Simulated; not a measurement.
**Au (P6_3/mmc): convergence test of the plane-wave cutoff from a Python script**

How high a cutoff does Au (P6_3/mmc) need? Wanted for Au (P6_3/mmc): a convergence test of the plane-wave cutoff.

This is Au in the hcp structure; at room conditions it is fcc.

Computed with an electronic-structure code, driven from Python. Level of theory: DFT PBE, plane waves, PAW.

### Step 1. Starting point

Symmetry: P6_3/mmc, No. 194, hexagonal system. Conventional cell: a = 2.900 Å, b = 2.900 Å, c = 4.880 Å, α = 90.00°, β = 90.00°, γ = 120.00°. Au (site symmetry -6m2) is surrounded by 12 Au at 2.90 to 2.96 Å.

The script holds or builds the structure itself.

### Step 2. The script

Contents of run_ecut.py:

```python
"""Cutoff test for Au."""

import warnings

import dft as az
from ase import Atoms
import matplotlib.pyplot as plt

warnings.simplefilter("ignore", az.DeckWarning)

atoms = Atoms(
    ["Au", "Au"],
    scaled_positions=[
        (1 / 3, 2 / 3, 0.75),
        (2 / 3, 1 / 3, 0.25),
    ],
    cell=[
        (2.9, 0.0, 0.0),
        (-1.45, 2.51147, 0.0),
        (0.0, 0.0, 4.88),
    ],
    pbc=True,
)
system = az.Crystal.from_ase(atoms)

model = (
    system.calculation()
    .functional("pbe")
    .kpoints(8, 8, 5, center="gamma")
    .occupations(az.OccupationsMethod.FERMI_DIRAC, width=0.1)
    .forces()
    .stress()
)

rows = []
for value in [250, 350, 450, 550]:
    rep = model.basis(value).run().report
    rows.append((value, rep["free_energy_ev"] / len(rep["lattice"]["sites"]), rep["n_iterations"], sum(rep["stress_gpa"][i][i] for i in range(3)) / 3, max(abs(f) for row in rep["forces_ev_ang"] for f in row), rep["n_pw"]))

print(" cutoff (eV)   F/atom (eV)    iterations       P (GPa)  max force (eV/A)   plane waves")
for row in rows:
    print(f"{str(row[0]):>12s}  {row[1]:12.5f}  {row[2]:12d}  {row[3]:12.3f}  {row[4]:16.4f}  {row[5]:12d}")

# the last row is the reference
for row in rows[:-1]:
    shift = 1000 * (row[1] - rows[-1][1])
    print(f"{row[0]}: {shift:+.2f} meV/atom" + ("  (within 1 meV)" if abs(shift) < 1 else ""))
plt.figure(figsize=(4.5, 3))
plt.plot([str(row[0]) for row in rows], [1000 * (row[1] - rows[-1][1]) for row in rows], "o-")
plt.xlabel("cutoff (eV)")
plt.ylabel("F - F(last) (meV/atom)")
plt.tight_layout()
plt.savefig("ecut.png", dpi=100)
```

### Step 3. The calls as engine input

The package turns the script's settings into the engine's input (first run):

```yaml
crystal:
  lattice:
    - [2.9, 0.0, 0.0]
    - [-1.45, 2.51147, 0.0]
    - [0.0, 0.0, 4.88]
  atoms:
    - { symbol: Au, position: [0.3333333333333333, 0.6666666666666666, 0.75] }
    - { symbol: Au, position: [0.6666666666666666, 0.3333333333333333, 0.25] }
basis:
  ecutwfc: 250.0
kpoints:
  mp_grid:
    grid: [8, 8, 5]
    shift: [0.0, 0.0, 0.0]
hamiltonian:
  xc: pbe
scf:
  occupations:
    method: fermi_dirac
    width: 0.1
output:
  forces: true
  stress: true
```

### Step 4. Running it

Launch:

```bash
> python run_ecut.py
```

Log:

```text
 cutoff (eV)   F/atom (eV)    iterations       P (GPa)  max force (eV/A)   plane waves
         250  -13148.09688             6         2.981            0.0000           313
         350  -13149.29626             6         2.288            0.0000           549
         450  -13149.30188             6         2.289            0.0000           749
         550  -13149.30252             6         2.293            0.0000          1051
250: +1205.64 meV/atom
350: +6.26 meV/atom
450: +0.65 meV/atom  (within 1 meV)
```

Run time: 8.2 s. Hardware: 1 thread, shared host.

### Step 5. What changed from run to run

The engine's inputs for the other runs:

Run 2, against run 1:

```diff
@@ -10 +10 @@
-  ecutwfc: 250.0
+  ecutwfc: 350.0
```

Run 3, against run 1:

```diff
@@ -10 +10 @@
-  ecutwfc: 250.0
+  ecutwfc: 450.0
```

Run 4, against run 1:

```diff
@@ -10 +10 @@
-  ecutwfc: 250.0
+  ecutwfc: 550.0
```

Lines on the test bed's own set-up are left out of the output.

### Step 6. Run by run

The 4 runs, in the order started:

| run | cutoff (eV) | energy from run 4 (meV/atom) | pressure (GPa) | SCF cycles | CPU time (s) |
| --- | --- | --- | --- | --- | --- |
| 1 | 250 | 1205.64 | 2.98 | 6 | 0.78 |
| 2 | 350 | 6.26 | 2.29 | 6 | 0.94 |
| 3 | 450 | 0.65 | 2.29 | 6 | 2.1 |
| 4 | 550 | 0.00 | 2.29 | 6 | 1.6 |

Energies are free energies F = E - TS of the smeared occupations. 

### Step 7. Outcome

| quantity | value |
| --- | --- |
| runs compared | 4 |
| last run but one, from the last | +0.65 meV/atom |
| within 5 meV/atom of the last run from | 450 |

In words: Runs 1, 2: each has a cutoff under the recommended one, so what rests on them isn't a property of the system. From 450 eV on it stays within 1 meV an atom of the value at 550 eV; the first row (250 eV) is off by 1205.6 meV and the last but one by 0.65 meV. The energy falls steadily, as expected when plane waves are added. The pressure moves from 2.98 to 2.29 GPa (the program's stress holds a Pulay correction, so it settles early). Reading the output:
- For a metal this k-point mesh is coarse: on a finer one energies can move by several to tens of meV an atom and pressures by half a GPa or more, differences at one mesh by less.
- Forces vanish by symmetry here and test nothing.
- Pressure is positive in compression.
- Spin-orbit coupling, which matters for elements this heavy, is left out.
- This isn't the structure that Au takes at ambient conditions.
- Shifts are counted from the last row, which is itself no proven limit.
